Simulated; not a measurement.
# RbTa2As3: one candidate of a structure search

The task: take a trial cell of RbTa2As3 to zero force and stress.

Computed with an electronic-structure code (DFT PBE, scalar-relativistic, plane waves, PAW, unless a step's input says otherwise).

2 further runs of the same task are left out: 1 that didn't finish, 1 set aside as unsound or not needed.

### Step 1. The structure to begin with

It takes space group P6/mmm (No. 191, hexagonal). The conventional cell has a = 5.897 Å, b = 5.897 Å, c = 4.648 Å, α = 90.00°, β = 90.00°, γ = 120.00°. Rb (site symmetry 6/mmm) has 6 Ta at 3.40 Å and 12 As at 3.75 Å as nearest neighbours. Ta (site symmetry -6m2) is surrounded by 6 As at 2.88 Å. As (site symmetry mmm) has 4 Ta at 2.88 Å and 4 As at 2.95 Å and 4 Rb at 3.75 Å as nearest neighbours.

Structure file:

```xyz
6
Lattice="5.8973 0.0000 0.0000 -2.9487 5.1072 0.0000 0.0000 0.0000 4.6477" Properties=species:S:1:pos:R:3 pbc="T T T"
Rb    0.0000    0.0000    0.0000
Ta    2.9487    1.7024    0.0000
Ta    0.0000    3.4048    0.0000
As    2.9487    0.0000    2.3239
As    1.4743    2.5536    2.3239
As   -1.4743    2.5536    2.3239
```

A structure generator made this guess: species swapped into a database cell of LaGa3Pd2 (P6/mmm, No. 191), with Rb on the La sites, As on the Ga sites and Ta on the Pd sites. Its size is a rough estimate.

### Step 2. The guess as it stands, on a coarse mesh

input.yaml

```yaml
crystal:
  lattice:
    - [5.89732116, 0.0, 0.0]
    - [-2.94866058, 5.10722994, 0.0]
    - [0.0, 0.0, 4.64773211]
  atoms:
    - { symbol: Rb, position: [0.0, 0.0, 0.0] }
    - { symbol: Ta, position: [0.66666667, 0.33333333, 0.0] }
    - { symbol: Ta, position: [0.33333333, 0.66666667, 0.0] }
    - { symbol: As, position: [0.5, 0.0, 0.5] }
    - { symbol: As, position: [0.5, 0.5, 0.5] }
    - { symbol: As, position: [0.0, 0.5, 0.5] }
basis:
  ecutwfc: 420
kpoints:
  mp_grid: { grid: [3, 3, 4] }
hamiltonian:
  xc: pbe
scf:
  occupations: { method: gaussian, width: 0.1 }
  lower_state_search: "off"
output:
  forces: true
  stress: true
  eigenvalues: true
```

Run with:

```console
$ dft run input.yaml --threads 1 --pin off --max-ram 2048MiB --backend cpu --events-out ev --progress --plain --runs-dir out
```

The log of the run, cut to the lines that bear on the results:

```text
[...]
SCF converged after 8 iterations
Free energy (F): -37697.408974 eV
[...]
E sigma→0 (E₀):  -37697.387116 eV
Entropy (-TS):   -0.043716 eV (-7.286 meV/atom)
Fermi energy:    11.882334 eV
[...]
--- Forces (eV/Å), atoms counted from 1 ---
  atom   1  Rb     0.00000000    -0.00000000     0.00000000
  atom   2  Ta    -0.00000000     0.00000000     0.00000000
  atom   3  Ta     0.00000000    -0.00000000     0.00000000
  atom   4  As     0.00000000    -0.00000000     0.00000000
  atom   5  As     0.00000000     0.00000000     0.00000000
  atom   6  As    -0.00000000     0.00000000     0.00000000
[...]
--- Stress (GPa, compression-positive) ---
       -0.817126      -0.000000       0.000000
       -0.000000      -0.817126       0.000000
        0.000000       0.000000     -18.147834
  P = ⅓ Tr σ = -6.5940 GPa (-65.940 kbar)
--- Band table (eV; the first three rows and the last of 9) ---
[...]
```

It took 5.6 s on 1 thread of Arm Neoverse V1, shared host; peak memory 0.4 GiB.

Read-out: pressure -6.6 GPa, largest force 0.00 eV/Å, gap on this mesh none (metal). A guess like this is first relaxed loosely on the coarse mesh.

### Step 3. Rough relaxation on the coarse mesh

Changes to input.yaml since step 2:

```diff
@@ -25 +25,6 @@
   eigenvalues: true
+relax:
+  adjacent_minimum: "off"
+  f_tol: 0.04
+  max_steps: 70
+  cell: { stress_tol: 0.4 }
```

Run with:

```console
$ dft run input.yaml --threads 1 --pin off --max-ram 2048MiB --backend cpu --events-out ev --progress --plain --runs-dir out
```

The log of the run:

```text
Warning: RAYON_NUM_THREADS=1 ignored (pool sized by the plan → 1); use --threads N
Engine: dft, aarch64-unknown-linux-gnu
Pseudopotentials: kind: paw
Pseudopotential: Rb, paw, valence charge 9, recommended cutoff 420 eV (normal), Rb.paw
Pseudopotential: Ta, paw, valence charge 13, recommended cutoff 420 eV (normal), Ta.paw
Pseudopotential: As, paw, valence charge 15, recommended cutoff 420 eV (normal), As.paw
Functional definition: PBE
  parameter kappa = 0.804
  parameter beta = 0.06672455060314922
  exchange = pbe_x(kappa = kappa, mu = beta*pi^2/3)
  correlation = pbe_c(beta = beta)
Crystal: 6 atoms, lattice volume = 139.985 Å³
Basis set: ecut = 420 eV, 2739 PW (Γ), exchange–correlation on 80×80×64 points (8 copies of the dense FFT grid, shifted against one another)
Bands: 48, of which v1, the nominal top of the filled ones, is band 40 counted from 1 (39 counted from 0)
Symmetry: 24 space group operations
Space group: P6/mmm (ITA 191), of the structure as read, at distance tolerance 5.2e-5 Å
k-points: 9 of 36
Non-local potential: Rb, projectors of the file, l = 0: 3, l = 1: 2, l = 2: 2
Non-local potential: Ta, projectors of the file, l = 0: 3, l = 1: 2, l = 2: 2, l = 3: 1
Non-local potential: As, projectors of the file, l = 0: 2, l = 1: 2, l = 2: 3, l = 3: 1
PAW form: soft (Blöchl's): semilocal exchange-correlation on the pseudo side does not see the compensation charge
PAW one-centre angular grid: Rb, 110 points (default); XC on 64 Gauss nodes
PAW one-centre angular grid: Ta, 590 points (default); XC on 64 Gauss nodes
PAW one-centre angular grid: As, 590 points (default); XC on 64 Gauss nodes
Initial density: superposition of atomic densities (neutral atoms: chi_scale 0, normalization atom), corrected by the library's trained network
Initial wavefunctions: pseudopotential atomic-orbital guess
Functional: x = pbe(κ = 0.804, μ = 0.2195149727645171), c = pbe(β = 0.06672455060314922)
SCF iter   1: F=—  HF=-37697.408360 eV  |F-HF|=—  |Δ(HF+E_count)|=         —  Δρ=3.24e-3  dr2=1.32e-2  ethr=1.77e-3  ⟨swp⟩=6.1  Hψ=1629  notcnv=0
preconditioner: auto → LDOS  [metal: Δε(μ)=0.038 eV  Ē_g=7.343 eV  σ=0.100 eV  W_gap=0.21  n_scr=32 (ndim 8)  ℏωp=17.8 eV  f_vac=0.025  D(μ)=8.98/eV (n_scr^D=82)  β→1.0]
SCF iter   2: F=—  HF=-37697.409635 eV  |F-HF|=—  |Δ(HF+E_count)|=   1.28e-3  Δρ=1.44e-3  dr2=4.08e-3  ethr=1.65e-5  ⟨swp⟩=2.0  Hψ=872  notcnv=0  defer=1
SCF iter   3: F=—  HF=-37697.408928 eV  |F-HF|=—  |Δ(HF+E_count)|=   7.08e-4  Δρ=3.91e-4  dr2=2.77e-4  ethr=5.10e-6  ⟨swp⟩=2.0  Hψ=723  notcnv=0  defer=1
SCF iter   4: F=—  HF=-37697.408969 eV  |F-HF|=—  |Δ(HF+E_count)|=   4.11e-5  Δρ=1.36e-4  dr2=7.29e-5  ethr=3.46e-7  ⟨swp⟩=2.9  Hψ=762  notcnv=0  defer=1
SCF iter   5: F=—  HF=-37697.408975 eV  |F-HF|=—  |Δ(HF+E_count)|=   6.41e-6  Δρ=3.57e-5  dr2=4.09e-6  ethr=9.11e-8  ⟨swp⟩=2.4  Hψ=763  notcnv=0  defer=1
SCF iter   6: F=—  HF=-37697.408974 eV  |F-HF|=—  |Δ(HF+E_count)|=   1.17e-6  Δρ=1.98e-5  dr2=1.00e-6  ethr=5.11e-9  ⟨swp⟩=2.0  Hψ=764  notcnv=0  defer=1
SCF iter   7: F=—  HF=-37697.408974 eV  |F-HF|=—  |Δ(HF+E_count)|=   1.96e-7  Δρ=6.00e-6  dr2=1.16e-7  ethr=1.25e-9  ⟨swp⟩=2.0  Hψ=762  notcnv=0  defer=1
SCF iter   8: F=-37697.408974 eV  HF=-37697.408974 eV  |F-HF|=1.99e-9  |Δ(HF+E_count)|=   3.33e-9  Δρ=1.26e-6  dr2=4.27e-9  ethr=1.25e-10  ⟨swp⟩=9.1  Hψ=1584  notcnv=0
SCF 1 converged in 8 iterations: F = -37697.408974 eV  dr2 = 4.27e-9
relax step   1: F+E_penalty+E_count = -37697.40897371 eV  Δ(F+E_penalty+E_count) = +0.000e0 eV  max|allowed force component| = 2.197e-17 eV/Å  Δτ_max = 0.0000 Å  P = -6.594 GPa  Ω = 139.985 Å³  (8 SCF iters, dr2 threshold 1.00e-7 eV, accepted)
Crystal: 6 atoms, lattice volume = 133.225 Å³
Basis set: ecut = 420 eV, 2595 PW (Γ), exchange–correlation on 80×80×64 points (8 copies of the dense FFT grid, shifted against one another)
Initial density: handed on by an earlier stage of this run
Initial wavefunctions: those handed on with the density
iter 1 solved again at ethr=5.37e-5 eV; its pass at ethr=3.10e-3 eV (dr2=4.30e-2 eV) is discarded
SCF iter   1: F=—  HF=-37698.142545 eV  |F-HF|=—  |Δ(HF+E_count)|=         —  Δρ=5.27e-3  dr2=4.47e-2  ethr=5.37e-5  ⟨swp⟩=1.7  Hψ=2292  notcnv=0
preconditioner: auto → LDOS  [metal: Δε(μ)=0.043 eV  Ē_g=7.531 eV  σ=0.100 eV  W_gap=0.23  n_scr=32 (ndim 8)  ℏωp=18.2 eV  f_vac=0.022  D(μ)=7.30/eV (n_scr^D=70)  β→1.0]
SCF iter   2: F=—  HF=-37698.132672 eV  |F-HF|=—  |Δ(HF+E_count)|=   9.87e-3  Δρ=2.70e-3  dr2=1.04e-2  ethr=5.37e-5  ⟨swp⟩=2.0  Hψ=853  notcnv=0
SCF iter   3: F=—  HF=-37698.129831 eV  |F-HF|=—  |Δ(HF+E_count)|=   2.84e-3  Δρ=4.29e-4  dr2=2.52e-4  ethr=1.30e-5  ⟨swp⟩=2.0  Hψ=799  notcnv=0
SCF iter   4: F=—  HF=-37698.129859 eV  |F-HF|=—  |Δ(HF+E_count)|=   2.79e-5  Δρ=1.36e-4  dr2=5.71e-5  ethr=3.15e-7  ⟨swp⟩=2.0  Hψ=774  notcnv=0
SCF iter   5: F=—  HF=-37698.129842 eV  |F-HF|=—  |Δ(HF+E_count)|=   1.62e-5  Δρ=4.97e-5  dr2=4.07e-6  ethr=7.13e-8  ⟨swp⟩=2.0  Hψ=763  notcnv=0
SCF iter   6: F=—  HF=-37698.129843 eV  |F-HF|=—  |Δ(HF+E_count)|=   1.01e-6  Δρ=1.92e-5  dr2=1.16e-6  ethr=7.50e-10  ⟨swp⟩=6.8  Hψ=1886  notcnv=0
SCF iter   7: F=-37698.129843 eV  HF=-37698.129843 eV  |F-HF|=1.38e-7  |Δ(HF+E_count)|=   1.03e-7  Δρ=7.08e-6  dr2=1.64e-7  ethr=7.50e-10  ⟨swp⟩=4.3  Hψ=1571  notcnv=0
SCF 2 converged in 7 iterations: F = -37698.129843 eV  dr2 = 1.64e-7
relax step   2: F+E_penalty+E_count = -37698.12984319 eV  Δ(F+E_penalty+E_count) = -7.209e-1 eV  max|allowed force component| = 1.735e-17 eV/Å  Δτ_max = 0.0000 Å  P = -3.665 GPa  Ω = 133.225 Å³  energy of the carried Pulay correction = +9.442e-4 eV  (7 SCF iters, dr2 threshold 6.00e-7 eV, accepted)
Crystal: 6 atoms, lattice volume = 129.203 Å³
Basis set: ecut = 420 eV, 2499 PW (Γ), exchange–correlation on 80×80×64 points (8 copies of the dense FFT grid, shifted against one another)
iter 1 solved again at ethr=8.98e-5 eV; its pass at ethr=3.10e-3 eV (dr2=7.18e-2 eV) is discarded
SCF iter   1: F=—  HF=-37698.687197 eV  |F-HF|=—  |Δ(HF+E_count)|=         —  Δρ=5.84e-3  dr2=7.29e-2  ethr=8.98e-5  ⟨swp⟩=1.1  Hψ=2356  notcnv=0
preconditioner: auto → LDOS  [metal: Δε(μ)=0.041 eV  Ē_g=7.804 eV  σ=0.100 eV  W_gap=0.22  n_scr=32 (ndim 8)  ℏωp=18.5 eV  f_vac=0.020  D(μ)=6.24/eV (n_scr^D=56)  β→1.0]
SCF iter   2: F=—  HF=-37698.676067 eV  |F-HF|=—  |Δ(HF+E_count)|=   1.11e-2  Δρ=4.29e-3  dr2=2.11e-2  ethr=8.98e-5  ⟨swp⟩=2.0  Hψ=591  notcnv=0
SCF iter   3: F=—  HF=-37698.672730 eV  |F-HF|=—  |Δ(HF+E_count)|=   3.34e-3  Δρ=1.12e-3  dr2=2.19e-3  ethr=2.64e-5  ⟨swp⟩=2.0  Hψ=752  notcnv=0
SCF iter   4: F=—  HF=-37698.672448 eV  |F-HF|=—  |Δ(HF+E_count)|=   2.82e-4  Δρ=2.85e-4  dr2=1.47e-4  ethr=2.74e-6  ⟨swp⟩=1.6  Hψ=463  notcnv=0
SCF iter   5: F=—  HF=-37698.672428 eV  |F-HF|=—  |Δ(HF+E_count)|=   2.04e-5  Δρ=7.57e-5  dr2=6.61e-6  ethr=1.84e-7  ⟨swp⟩=2.0  Hψ=771  notcnv=0
SCF iter   6: F=-37698.672425 eV  HF=-37698.672425 eV  |F-HF|=4.93e-7  |Δ(HF+E_count)|=   3.12e-6  Δρ=2.75e-5  dr2=5.17e-7  ethr=7.50e-10  ⟨swp⟩=6.7  Hψ=2377  notcnv=0
SCF 3 converged in 6 iterations: F = -37698.672425 eV  dr2 = 5.17e-7
relax step   3: F+E_penalty+E_count = -37698.67242523 eV  Δ(F+E_penalty+E_count) = -5.426e-1 eV  max|allowed force component| = 1.388e-17 eV/Å  Δτ_max = 0.0000 Å  P = -0.283 GPa  Ω = 129.203 Å³  energy of the carried Pulay correction = +1.511e-3 eV  (6 SCF iters, dr2 threshold 6.00e-7 eV, accepted)
[... from here on, the SCF cycles and remarks between the steps are left out ...]
relax step   4: F+E_penalty+E_count = -37699.18010747 eV  Δ(F+E_penalty+E_count) = -5.077e-1 eV  max|allowed force component| = 4.626e-17 eV/Å  Δτ_max = 0.0000 Å  P = +2.235 GPa  Ω = 129.419 Å³  energy of the carried Pulay correction = +1.431e-3 eV  (7 SCF iters, dr2 threshold 6.00e-7 eV, accepted)
relax step   5: F+E_penalty+E_count = -37699.96692163 eV  Δ(F+E_penalty+E_count) = -7.868e-1 eV  max|allowed force component| = 9.560e-17 eV/Å  Δτ_max = 0.0000 Å  P = +3.471 GPa  Ω = 131.871 Å³  energy of the carried Pulay correction = +1.007e-3 eV  (8 SCF iters, dr2 threshold 6.00e-7 eV, accepted)
relax step   6: F+E_penalty+E_count = -37700.60261724 eV  Δ(F+E_penalty+E_count) = -6.357e-1 eV  max|allowed force component| = 1.095e-16 eV/Å  Δτ_max = 0.0000 Å  P = +3.780 GPa  Ω = 134.331 Å³  energy of the carried Pulay correction = +5.863e-4 eV  (6 SCF iters, dr2 threshold 6.00e-7 eV, accepted)
relax step   7: F+E_penalty+E_count = -37700.86116964 eV  Δ(F+E_penalty+E_count) = -2.586e-1 eV  max|allowed force component| = 2.698e-17 eV/Å  Δτ_max = 0.0000 Å  P = -0.709 GPa  Ω = 141.834 Å³  energy of the carried Pulay correction = -5.324e-4 eV  (6 SCF iters, dr2 threshold 6.00e-7 eV, accepted)
relax step   8: F+E_penalty+E_count = -37700.86286785 eV  Δ(F+E_penalty+E_count) = -1.698e-3 eV  max|allowed force component| = 3.161e-17 eV/Å  Δτ_max = 0.0000 Å  P = +0.634 GPa  Ω = 140.644 Å³  energy of the carried Pulay correction = -3.831e-4 eV  (6 SCF iters, dr2 threshold 6.00e-7 eV, accepted)
relax step   9: F+E_penalty+E_count = -37700.87493959 eV  Δ(F+E_penalty+E_count) = -1.207e-2 eV  max|allowed force component| = 5.011e-17 eV/Å  Δτ_max = 0.0000 Å  P = -0.044 GPa  Ω = 141.177 Å³  energy of the carried Pulay correction = -4.486e-4 eV  (5 SCF iters, dr2 threshold 6.00e-7 eV, accepted)
relax step  10: F+E_penalty+E_count = -37700.92692738 eV  Δ(F+E_penalty+E_count) = -5.199e-2 eV  max|allowed force component| = 6.939e-17 eV/Å  Δτ_max = 0.0000 Å  P = +0.463 GPa  Ω = 141.177 Å³  stress off target by 8.01e-1 GPa  SCF on the basis re-selected at this cell (its energy is not comparable with the rows above)  (6 SCF iters)
relax step  11: F+E_penalty+E_count = -37700.93118569 eV  Δ(F+E_penalty+E_count) = -4.258e-3 eV  max|allowed force component| = 7.633e-17 eV/Å  Δτ_max = 0.0000 Å  P = +0.144 GPa  Ω = 141.969 Å³  energy of the carried Pulay correction = -1.248e-4 eV  (4 SCF iters, dr2 threshold 6.00e-7 eV, accepted)
iter 1 solved again at ethr=1.47e-8 eV; its pass at ethr=3.10e-3 eV (dr2=1.17e-5 eV) is discarded
SCF iter   1: F=—  HF=-37700.931266 eV  |F-HF|=—  |Δ(HF+E_count)|=         —  Δρ=7.45e-5  dr2=5.39e-7  ethr=1.47e-8  ⟨swp⟩=4.1  Hψ=2999  notcnv=0
preconditioner: auto → LDOS  [insulator: Δε(μ)=0.130 eV  Ē_g=8.085 eV  σ=0.100 eV  W_gap=0.59  n_scr=32 (ndim 8)  ℏωp=17.6 eV  f_vac=0.013  D(μ)=4.84/eV (n_scr^D=32)  ε∞_Penn≈5.8  β→1.0]
SCF iter   2: F=—  HF=-37700.931305 eV  |F-HF|=—  |Δ(HF+E_count)|=   3.91e-5  Δρ=1.04e-5  dr2=2.97e-7  ethr=6.74e-10  ⟨swp⟩=3.0  Hψ=909  notcnv=0
SCF iter   3: F=—  HF=-37700.931305 eV  |F-HF|=—  |Δ(HF+E_count)|=   2.08e-7  Δρ=4.35e-6  dr2=1.94e-8  ethr=3.72e-10  ⟨swp⟩=2.0  Hψ=766  notcnv=0
SCF iter   4: F=-37700.931305 eV  HF=-37700.931305 eV  |F-HF|=5.42e-9  |Δ(HF+E_count)|=   1.58e-7  Δρ=1.26e-6  dr2=2.38e-9  ethr=4.80e-12  ⟨swp⟩=6.8  Hψ=1832  notcnv=0
SCF 12 converged in 4 iterations: F = -37700.931305 eV  dr2 = 2.38e-9
relax step  12: F+E_penalty+E_count = -37700.93130518 eV  Δ(F+E_penalty+E_count) = -1.195e-4 eV  max|allowed force component| = 7.247e-17 eV/Å  Δτ_max = 0.0000 Å  P = +0.143 GPa  Ω = 141.969 Å³  stress off target by 1.65e-1 GPa  SCF on the basis re-selected at this cell (its energy is not comparable with the rows above)  (4 SCF iters)
basis re-selected at this cell: Δ(F+E_penalty+E_count) = -1.195e-4 eV, ΔP = -0.000 GPa vs the last step (what re-selecting the basis moved, of the pressure what is left beyond the Pulay correction that the steps carried, after the strain that the cell walked since its last selection, with what the two solves' SCF thresholds leave and, on support functions, any second-order correction that the steps lacked; it is no measure of the basis error at this ecutwfc). This SCF's stress stands 1.65e-1 GPa from its target on what of the cell is left free (relax.cell.stress_tol is 4.00e-1 GPa) and its largest allowed force component is 7.25e-17 eV/Å (relax.f_tol is 4.00e-2 eV/Å): within both
SCF converged after 4 iterations
Free energy (F): -37700.931305 eV
Harris-Foulkes:  -37700.931305 eV  (|F-HF|=5.42e-9)
Internal energy: -37700.907120 eV  (E = F + TS)
E sigma→0 (E₀):  -37700.919213 eV
Entropy (-TS):   -0.024185 eV (-4.031 meV/atom)
Fermi energy:    11.547488 eV
--- Per-component energies (eV) ---
  E_band       = -1103.473283
  E_kinetic    = 1236.849280
  E_local      = -8632.267341  (includes V_loc(G=0)·N_el)
  E_nonlocal   = -1808.955997
  E_hartree    = 4226.762350
  E_xc         = -805.772871
  E_vxc        = -783.844622  (∫ρ·V_xc dr)
  E_paw        = -24917.973360  (= ΣΔE_a)
  E_vpaw       = 431.222049  (= ΣTr[D̂ρ^β])
  E_aug_tail   = 0.000335  (compensation charges beyond the density's cutoff)
  E_ewald      = -6999.549516
  E_smearing   = -0.024185  (= −TS)
  E_closure    = 0.000000  (closes the sum)
  Σ components = -37700.931305   (vs F -37700.931305, Δ=0.00e0)
--- Forces (eV/Å), atoms counted from 1 ---
  atom   1  Rb    -0.00000000    -0.00000000     0.00000000
  atom   2  Ta     0.00000000     0.00000000     0.00000000
  atom   3  Ta     0.00000000    -0.00000000    -0.00000000
  atom   4  As     0.00000000     0.00000000     0.00000000
  atom   5  As    -0.00000000     0.00000000     0.00000000
  atom   6  As    -0.00000000     0.00000000    -0.00000000
  max |Σ_I F_I| component: 9.25e-18 eV/Å
--- Stress (GPa, compression-positive) ---
        0.165127      -0.000000       0.000000
        0.000000       0.165127       0.000000
        0.000000       0.000000       0.100015
  P = ⅓ Tr σ = 0.1434 GPa (1.434 kbar)
--- Band table (eV; the first three rows and the last of 9) ---
  k-point 0: bands = ["-57.1669", "-57.1662", "-24.2450", "-24.2092", "-24.2092", "-24.1637", "-24.1401", "-24.1401", "-24.1392", "-24.1334", "-24.1334", "-24.1233", "-24.1163", "-24.1163", "-24.0993", "-24.0926", "-24.0926", "-23.6720", "-23.6720", "-23.6552", "-23.6434", "-23.6434", "-23.5149", "-16.4595", "-1.4888", "-0.5730", "-0.5730", "0.0724", "0.3965", "0.3965", "4.0873", "7.4608", "7.4608", "8.8571", "9.5207", "9.5207", "9.8187", "9.8187", "11.2346", "11.2359", "11.2359", "11.4734", "11.9057", "12.0121", "12.0121", "13.0297", "15.1926", "15.5995"]
  k-point 1: bands = ["-57.1636", "-57.1630", "-24.2031", "-24.2018", "-24.1847", "-24.1847", "-24.1842", "-24.1842", "-24.1407", "-24.1401", "-24.1401", "-24.1322", "-24.1322", "-24.1231", "-24.1129", "-24.0887", "-24.0887", "-23.6941", "-23.6609", "-23.6555", "-23.6555", "-23.5916", "-23.5916", "-16.3715", "-0.9059", "-0.5090", "-0.4450", "-0.4450", "0.6231", "0.6231", "5.3563", "7.2255", "7.2255", "7.4421", "7.9625", "7.9625", "9.2223", "9.2223", "11.4027", "11.7520", "11.9244", "12.2508", "12.2508", "13.2422", "13.2422", "14.3923", "14.3923", "14.4647"]
  k-point 2: bands = ["-57.1603", "-57.1598", "-24.2629", "-24.2365", "-24.2365", "-24.1589", "-24.1589", "-24.1421", "-24.1420", "-24.1420", "-24.1299", "-24.1299", "-24.1230", "-24.1194", "-24.1137", "-24.0848", "-24.0848", "-23.8442", "-23.7234", "-23.6690", "-23.6690", "-23.5258", "-23.5258", "-16.2806", "-1.4694", "-0.3105", "-0.3105", "0.5688", "0.8853", "0.8853", "5.0843", "6.6573", "6.6573", "6.9233", "6.9233", "7.2973", "10.5432", "10.5432", "11.1041", "11.1041", "11.6713", "12.4432", "13.0062", "13.0062", "13.1664", "13.1664", "14.3285", "14.7380"]
  k-point 8: bands = ["-57.1600", "-57.1600", "-24.2321", "-24.2122", "-24.2122", "-24.1857", "-24.1857", "-24.1589", "-24.1480", "-24.1414", "-24.1414", "-24.1297", "-24.1265", "-24.1265", "-24.1076", "-24.1076", "-24.0849", "-23.7741", "-23.7741", "-23.6652", "-23.5904", "-23.5904", "-23.5281", "-16.2805", "-1.4504", "-0.3183", "-0.3183", "0.6809", "0.6809", "0.8667", "5.9122", "5.9122", "6.9234", "7.1317", "7.1317", "7.3309", "9.3339", "10.8195", "10.8195", "11.0915", "11.5157", "11.5157", "12.1781", "13.9677", "13.9677", "14.2904", "14.5525", "14.5525"]
--- Relaxed structure (10 steps of the walk, 10 accepted, 2 SCFs on fresh bases) ---
  F+E_penalty+E_count = -37700.93130518 eV   max|allowed force component| = 7.247e-17 eV/Å   (the final SCF, on the basis selected at the relaxed cell)
  cell:  # Å, volume = 141.9693 Å³
    - [6.996516832752844, -6.08450644973219e-34, 0.0]
    - [-3.498258416376422, 6.059161315169403, 0.0]
    - [0.0, 0.0, 3.348884303963191]
  atoms:
    - { symbol: Rb, position: [-1.2834586619050488e-35, 8.150832010877855e-36, 0.0] }
    - { symbol: Ta, position: [0.6666666666666666, 0.3333333333333333, 0.0] }
    - { symbol: Ta, position: [0.3333333333333333, 0.6666666666666666, 0.0] }
    - { symbol: As, position: [0.49999999999999994, -1.0046145960395216e-34, 0.5] }
    - { symbol: As, position: [0.5, 0.5, 0.5] }
    - { symbol: As, position: [2.7755575615628914e-17, 0.5, 0.5] }
```

Wall time 67 s (1 thread of Arm Neoverse V1, shared host); peak memory 0.42 GiB.

Relaxation path:

| step | E - E(step 1) (eV/cell) | largest force component (eV/Å) | pressure (GPa) | volume (Å³) |
| --- | --- | --- | --- | --- |
| 1 | 0.0000 | 0.0000 | -6.59 | 139.98 |
| 2 | -0.7209 | 0.0000 | -3.66 | 133.23 |
| 3 | -1.2635 | 0.0000 | -0.28 | 129.20 |
| 4 | -1.7711 | 0.0000 | 2.24 | 129.42 |
| 5 | -2.5579 | 0.0000 | 3.47 | 131.87 |
| 6 | -3.1936 | 0.0000 | 3.78 | 134.33 |
| 7 | -3.4522 | 0.0000 | -0.71 | 141.83 |
| 8 | -3.4539 | 0.0000 | 0.63 | 140.64 |
| 9 | -3.4660 | 0.0000 | -0.04 | 141.18 |
| 10 | -3.5180 | 0.0000 | 0.46 | 141.18 |
| 11 | -3.5222 | 0.0000 | 0.14 | 141.97 |
| 12 | -3.5223 | 0.0000 | 0.14 | 141.97 |

Step 1 is the start. Steps 10, 12 each repeat the geometry before them on a plane-wave basis chosen anew, so the energy can jump there without any move.

|  | before | after | change |
| --- | --- | --- | --- |
| a (Å) | 5.897 | 6.997 | +18.6 % |
| b (Å) | 5.897 | 6.997 | +18.6 % |
| c (Å) | 4.648 | 3.349 | -27.9 % |
| volume (Å³/atom) | 23.33 | 23.66 | +1.4 % |
| shortest distance (Å) | 2.881 | 2.624 | -8.9 % |
| space group (0.01 Å) | P6/mmm | P6/mmm | same |

The run keeps the 24 symmetry operations of the start, so it could not have lowered the symmetry.

(Part 1 of 3 ends here.)
